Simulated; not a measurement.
# Ta2C: a frozen normal mode

This session takes Ta2C and sets out to trace the energy along mode 7.

Method: DFT PBEsol, scalar-relativistic, plane waves, PAW.

2 further runs of the same task are left out: 2 set aside as unsound or not needed. Runs told in other sessions of the task aren't counted.

### 1 Starting point

Symmetry: P-3m1, No. 164, trigonal system. Conventional cell: a = 3.095 Å, b = 3.095 Å, c = 4.921 Å, α = 90.00°, β = 90.00°, γ = 120.00°. Ta (site symmetry 3m) is surrounded by 3 C at 2.18 Å. C (site symmetry -3m) is surrounded by 6 Ta at 2.18 Å.

As a file:

```cif
data_structure
_symmetry_space_group_name_H-M 'P-3m1'
_symmetry_Int_Tables_number 164
_cell_length_a 3.0953
_cell_length_b 3.0953
_cell_length_c 4.9211
_cell_angle_alpha 90.000
_cell_angle_beta 90.000
_cell_angle_gamma 120.000
_cell_volume 40.83
loop_
_atom_site_label
_atom_site_type_symbol
_atom_site_symmetry_multiplicity
_atom_site_Wyckoff_symbol
_atom_site_fract_x
_atom_site_fract_y
_atom_site_fract_z
_atom_site_occupancy
Ta1 Ta 2 d 0.33333 0.66667 0.25288 1
C1 C 1 a 0.00000 0.00000 0.00000 1
```

It is built from the cell relaxed beforehand with the same method (13.61 Å³/atom).

### 2 Zero of energy

The cell is repeated 2 times, 6 atoms in all. The reference gives a free energy of -39723.3575 eV, pressure 0.00 GPa, largest force 0.013 eV/Å and gap on the mesh none (metal). It was computed beforehand with the settings of the runs below.

### 3 The scan: a frozen normal mode

Mode 7 of the phonon run on this cell, counted from the lowest, is frozen in: each atom moves by x times its row below, so x is the largest displacement.

```
atom      ux      uy      uz
 Ta1   0.665   0.098   0.740
 Ta2  -0.665  -0.098  -0.740
 Ta3  -0.665   0.098   0.740
 Ta4   0.665  -0.098  -0.740
  C5   0.380   0.000   0.000
  C6  -0.380   0.000   0.000
```

### 4 At x = -0.200 Å

Contents of input.yaml:

```yaml
crystal:
  lattice:
    - [-3.0953007044, 0.0, 0.0]
    - [0.0, 0.0, -4.9210802796]
    - [0.0, -5.3612180848, 0.0]
  atoms:
    - { symbol: Ta, position: [0.5429896434, 0.7772046513, 0.1703051811] }
    - { symbol: Ta, position: [-0.0429896434, 0.7170429619, 0.6630281523] }
    - { symbol: Ta, position: [-0.0429896434, 0.2829570381, 0.3369718477] }
    - { symbol: Ta, position: [0.5429896434, 0.2227953487, 0.8296948189] }
    - { symbol: C, position: [0.024580463, 0.0, 0.0] }
    - { symbol: C, position: [0.475419537, 0.0, 0.5] }
basis:
  ecutwfc: 420
kpoints:
  mp_grid: { grid: [16, 10, 10] }
hamiltonian:
  xc: pbesol
scf:
  occupations: { method: gaussian, width: 0.15 }
output:
  forces: true
  stress: true
  eigenvalues: true
```

Started as:

```console
> dft run input.yaml --threads 2 --pin off --max-ram 5120MiB --backend cpu --events-out ev --progress --plain --runs-dir out
```

The program printed, cut to the lines that bear on the results:

```text
Warning: RAYON_NUM_THREADS=2 ignored (pool sized by the plan → 2); use --threads N
[...]
Pseudopotentials: kind: paw
Pseudopotential: Ta, paw, valence charge 13, recommended cutoff 420 eV (normal), Ta.paw
Pseudopotential: C, paw, valence charge 4, recommended cutoff 420 eV (normal), C.paw
Functional definition: PBEsol
[...]
Crystal: 6 atoms, lattice volume = 81.663 Å³
Basis set: ecut = 420 eV, 1603 PW (Γ), exchange–correlation on 48×72×72 points (8 copies of the dense FFT grid, shifted against one another)
Bands: 36, of which v1, the nominal top of the filled ones, is band 30 counted from 1 (29 counted from 0)
Symmetry: 2 space group operations
Space group: P2 (ITA 3), of the structure as read, at distance tolerance 4.3e-5 Å
k-points: 468 of 1600 (time reversal used)
[...]
SCF iter   1: F=—  HF=-39722.152558 eV  |F-HF|=—  |Δ(HF+E_count)|=         —  Δρ=5.74e-3  dr2=1.92e-2  ethr=1.77e-3  ⟨swp⟩=4.8  Hψ=65811  notcnv=0
[...]
SCF iter   7: F=-39722.147959 eV  HF=-39722.147959 eV  |F-HF|=4.77e-9  |Δ(HF+E_count)|=   2.19e-8  Δρ=2.04e-6  dr2=6.37e-9  ethr=1.67e-10  ⟨swp⟩=8.7  Hψ=61519  notcnv=0
[...]
SCF converged after 7 iterations
Free energy (F): -39722.147959 eV
[...]
E sigma→0 (E₀):  -39722.138816 eV
Entropy (-TS):   -0.018287 eV (-3.048 meV/atom)
Fermi energy:    18.580747 eV
[...]
--- Forces (eV/Å), atoms counted from 1 ---
  atom   1  Ta     2.16237610     0.05272940     2.46309670
  atom   2  Ta    -1.78825586    -0.32667602    -2.02877690
  atom   3  Ta    -1.78825586     0.32667602     2.02877690
  atom   4  Ta     2.16237610    -0.05272940    -2.46309670
  atom   5  C     -0.45727572     0.00000000     0.00000000
  atom   6  C     -0.29097626     0.00000000     0.00000000
[...]
--- Stress (GPa, compression-positive) ---
        2.912743       0.000000       0.000000
        0.000000       8.648878       0.752697
        0.000000       0.752697       6.417552
  P = ⅓ Tr σ = 5.9931 GPa (59.931 kbar)
--- Band table (eV; the first three rows and the last of 468) ---
[...]
```

Wall time 14 s (2 threads of AMD EPYC 9R45 (Zen 5), shared host); peak memory 1.2 GiB.

### 5 x = 0.150 Å

Contents of input.yaml:

```yaml
crystal:
  lattice:
    - [-3.0953007044, 0.0, 0.0]
    - [0.0, 0.0, -4.9210802796]
    - [0.0, -5.3612180848, 0.0]
  atoms:
    - { symbol: Ta, position: [0.4677577675, 0.7245631731, 0.1639377809] }
    - { symbol: Ta, position: [0.0322422325, 0.7696844401, 0.6693955525] }
    - { symbol: Ta, position: [0.0322422325, 0.2303155599, 0.3306044475] }
    - { symbol: Ta, position: [0.4677577675, 0.2754368269, 0.8360622191] }
    - { symbol: C, position: [-0.0184353472, 0.0, 0.0] }
    - { symbol: C, position: [0.5184353472, 0.0, 0.5] }
basis:
  ecutwfc: 420
kpoints:
  mp_grid: { grid: [16, 10, 10] }
hamiltonian:
  xc: pbesol
scf:
  occupations: { method: gaussian, width: 0.15 }
output:
  forces: true
  stress: true
  eigenvalues: true
```

Started as:

```console
> dft run input.yaml --threads 2 --pin off --max-ram 5120MiB --backend cpu --events-out ev --progress --plain --runs-dir out
```

The program printed, cut to the lines that bear on the results:

```text
Warning: RAYON_NUM_THREADS=2 ignored (pool sized by the plan → 2); use --threads N
[...]
Pseudopotentials: kind: paw
Pseudopotential: Ta, paw, valence charge 13, recommended cutoff 420 eV (normal), Ta.paw
Pseudopotential: C, paw, valence charge 4, recommended cutoff 420 eV (normal), C.paw
Functional definition: PBEsol
[...]
Crystal: 6 atoms, lattice volume = 81.663 Å³
Basis set: ecut = 420 eV, 1603 PW (Γ), exchange–correlation on 48×72×72 points (8 copies of the dense FFT grid, shifted against one another)
Bands: 36, of which v1, the nominal top of the filled ones, is band 30 counted from 1 (29 counted from 0)
Symmetry: 2 space group operations
Space group: P2 (ITA 3), of the structure as read, at distance tolerance 4.3e-5 Å
k-points: 468 of 1600 (time reversal used)
[...]
SCF iter   1: F=—  HF=-39722.677611 eV  |F-HF|=—  |Δ(HF+E_count)|=         —  Δρ=5.63e-3  dr2=1.82e-2  ethr=1.77e-3  ⟨swp⟩=4.8  Hψ=65486  notcnv=0
[...]
SCF iter   7: F=-39722.672814 eV  HF=-39722.672814 eV  |F-HF|=5.89e-9  |Δ(HF+E_count)|=   2.29e-8  Δρ=2.13e-6  dr2=7.32e-9  ethr=1.67e-10  ⟨swp⟩=8.5  Hψ=61198  notcnv=0
[...]
SCF converged after 7 iterations
Free energy (F): -39722.672814 eV
[...]
E sigma→0 (E₀):  -39722.664206 eV
Entropy (-TS):   -0.017214 eV (-2.869 meV/atom)
Fermi energy:    18.579378 eV
[...]
--- Forces (eV/Å), atoms counted from 1 ---
  atom   1  Ta    -1.39413909    -0.24450502    -1.55070073
  atom   2  Ta     1.61133230     0.10803767     1.82388373
  atom   3  Ta     1.61133230    -0.10803767    -1.82388373
  atom   4  Ta    -1.39413909     0.24450502     1.55070073
  atom   5  C     -0.20769619     0.00000000     0.00000000
  atom   6  C     -0.22670044     0.00000000     0.00000000
[...]
--- Stress (GPa, compression-positive) ---
        1.677636       0.000000       0.000000
        0.000000       4.872010       0.456692
        0.000000       0.456692       3.701788
  P = ⅓ Tr σ = 3.4171 GPa (34.171 kbar)
--- Band table (eV; the first three rows and the last of 468) ---
[...]
```

Wall time 14 s (2 threads of AMD EPYC 9R45 (Zen 5), shared host); peak memory 1.2 GiB.

### 6 At x = -0.100 Å

Contents of input.yaml:

```yaml
crystal:
  lattice:
    - [-3.0953007044, 0.0, 0.0]
    - [0.0, 0.0, -4.9210802796]
    - [0.0, -5.3612180848, 0.0]
  atoms:
    - { symbol: Ta, position: [0.5214948217, 0.7621642289, 0.1684859239] }
    - { symbol: Ta, position: [-0.0214948217, 0.7320833843, 0.6648474095] }
    - { symbol: Ta, position: [-0.0214948217, 0.2679166157, 0.3351525905] }
    - { symbol: Ta, position: [0.5214948217, 0.2378357711, 0.8315140761] }
    - { symbol: C, position: [0.0122902315, 0.0, 0.0] }
    - { symbol: C, position: [0.4877097685, 0.0, 0.5] }
basis:
  ecutwfc: 420
kpoints:
  mp_grid: { grid: [16, 10, 10] }
hamiltonian:
  xc: pbesol
scf:
  occupations: { method: gaussian, width: 0.15 }
output:
  forces: true
  stress: true
  eigenvalues: true
```

Started as:

```console
> dft run input.yaml --threads 2 --pin off --max-ram 5120MiB --backend cpu --events-out ev --progress --plain --runs-dir out
```

The program printed, cut to the lines that bear on the results:

```text
[...]
SCF converged after 6 iterations
Free energy (F): -39723.051852 eV
[...]
E sigma→0 (E₀):  -39723.043955 eV
Entropy (-TS):   -0.015795 eV (-2.633 meV/atom)
Fermi energy:    18.578686 eV
[...]
--- Forces (eV/Å), atoms counted from 1 ---
  atom   1  Ta     1.05979894     0.10469156     1.19731137
  atom   2  Ta    -0.96088697    -0.16507009    -1.05592530
  atom   3  Ta    -0.96088697     0.16507009     1.05592530
  atom   4  Ta     1.05979894    -0.10469156    -1.19731137
  atom   5  C     -0.07966195     0.00000000     0.00000000
  atom   6  C     -0.11814064     0.00000000     0.00000000
[...]
--- Stress (GPa, compression-positive) ---
        0.751564       0.000000       0.000000
        0.000000       2.135212       0.210644
        0.000000       0.210644       1.714131
  P = ⅓ Tr σ = 1.5336 GPa (15.336 kbar)
--- Band table (eV; the first three rows and the last of 468) ---
[...]
```

Wall time 13 s (2 threads of AMD EPYC 9R45 (Zen 5), shared host); peak memory 1.2 GiB.

### 7 x = 0.050 Å

Contents of input.yaml:

```yaml
crystal:
  lattice:
    - [-3.0953007044, 0.0, 0.0]
    - [0.0, 0.0, -4.9210802796]
    - [0.0, -5.3612180848, 0.0]
  atoms:
    - { symbol: Ta, position: [0.4892525892, 0.7396035954, 0.1657570381] }
    - { symbol: Ta, position: [0.0107474108, 0.7546440178, 0.6675762953] }
    - { symbol: Ta, position: [0.0107474108, 0.2453559822, 0.3324237047] }
    - { symbol: Ta, position: [0.4892525892, 0.2603964046, 0.8342429619] }
    - { symbol: C, position: [-0.0061451157, 0.0, 0.0] }
    - { symbol: C, position: [0.5061451157, 0.0, 0.5] }
basis:
  ecutwfc: 420
kpoints:
  mp_grid: { grid: [16, 10, 10] }
hamiltonian:
  xc: pbesol
scf:
  occupations: { method: gaussian, width: 0.15 }
output:
  forces: true
  stress: true
  eigenvalues: true
  write_density: true
  write_potential: true
  elf: true
  volumetric_format: npy
```

Started as:

```console
> dft run input.yaml --threads 2 --pin off --max-ram 5120MiB --backend cpu --events-out ev --progress --plain --runs-dir out
```

The program printed, cut to the lines that bear on the results:

```text
[...]
SCF converged after 6 iterations
Free energy (F): -39723.280909 eV
[...]
E sigma→0 (E₀):  -39723.273701 eV
Entropy (-TS):   -0.014415 eV (-2.402 meV/atom)
Fermi energy:    18.577032 eV
[...]
--- Forces (eV/Å), atoms counted from 1 ---
  atom   1  Ta    -0.49480529    -0.08328237    -0.53633488
  atom   2  Ta     0.51988839     0.06201788     0.59233772
  atom   3  Ta     0.51988839    -0.06201788    -0.59233772
  atom   4  Ta    -0.49480529     0.08328237     0.53633488
  atom   5  C     -0.04220384     0.00000000     0.00000000
  atom   6  C     -0.00795445     0.00000000     0.00000000
[...]
--- Stress (GPa, compression-positive) ---
        0.156365       0.000000       0.000000
        0.000000       0.493471       0.057127
        0.000000       0.057127       0.509314
  P = ⅓ Tr σ = 0.3864 GPa (3.864 kbar)
--- Band table (eV; the first three rows and the last of 468) ---
[...]
```

It took 18 s on 2 threads of AMD EPYC 9R45 (Zen 5), shared host; peak memory 1.1 GiB.

Density in a lattice plane of the grid's cell (edges 4.92 and 5.36 Å, at 0.011 of the third edge), which holds Ta and C.

Values in e/Å³, 12 rows by 12 columns:
```
1.52 1.14 0.55 0.29 0.20 0.18 0.17 0.18 0.21 0.32 0.60 1.20
0.63 0.49 0.33 0.26 0.23 0.22 0.22 0.28 0.66 1.14 0.92 0.66
0.33 0.25 0.22 0.23 0.25 0.25 0.29 0.83 3.12 4.24 3.43 1.01
0.30 0.20 0.19 0.22 0.24 0.26 0.33 1.43 4.24 3.35 4.45 1.68
0.29 0.23 0.23 0.25 0.26 0.25 0.28 0.82 3.12 4.22 3.32 0.95
0.29 0.34 0.71 1.08 0.70 0.32 0.25 0.32 0.70 1.08 0.71 0.34
0.29 0.95 3.32 4.22 3.12 0.82 0.28 0.25 0.26 0.25 0.23 0.23
0.30 1.68 4.45 3.35 4.24 1.43 0.33 0.26 0.24 0.22 0.19 0.20
0.33 1.01 3.43 4.24 3.12 0.83 0.29 0.25 0.25 0.23 0.22 0.25
0.63 0.66 0.92 1.14 0.66 0.28 0.22 0.22 0.23 0.26 0.33 0.49
1.52 1.20 0.60 0.32 0.21 0.18 0.17 0.18 0.20 0.29 0.55 1.14
1.70 1.58 0.71 0.31 0.19 0.16 0.15 0.16 0.19 0.31 0.71 1.58
```
Columns run along the first of these edges and rows up along the second, over one cell in 12 and 12 even steps from the bottom left corner. Atoms in the plane (fractional): Ta at (0.75, 0.67), Ta at (0.25, 0.33), C at (0.00, 0.00).

ELF in the same plane.

Ten even steps from '0' (0.03) to '9' (0.76):
```
3589864444555443468995
9999753345554321235899
9997533345653111222468
6765434567652247886434
2444445688742489889852
1234456899743697326972
1234457899743696215973
1333334678742599768852
2321112345542369998621
3212345432343234543212
2126899963245543211123
1258867995247876433333
1379512696347998754432
1279623796347998654432
2258988984247886544444
6434688742256765434567
9864222111356543335799
9998532123455543357999
3599864344555444468985
0279975445555544579972
```
Columns run along the first of these edges and rows up along the second, over one cell in 22 and 20 even steps from the bottom left corner. Atoms in the plane (fractional): Ta at (0.75, 0.67), Ta at (0.25, 0.33), C at (0.00, 0.00).

Both are smooth fields of the valence electrons: close to the nuclei they are not physical.

Outside the cores ELF peaks at 0.78 in the shell around C, 0.7 Å from C; 0.75 between the atoms, 1.7 Å from Ta.

(Continued in part 2 of 2.)
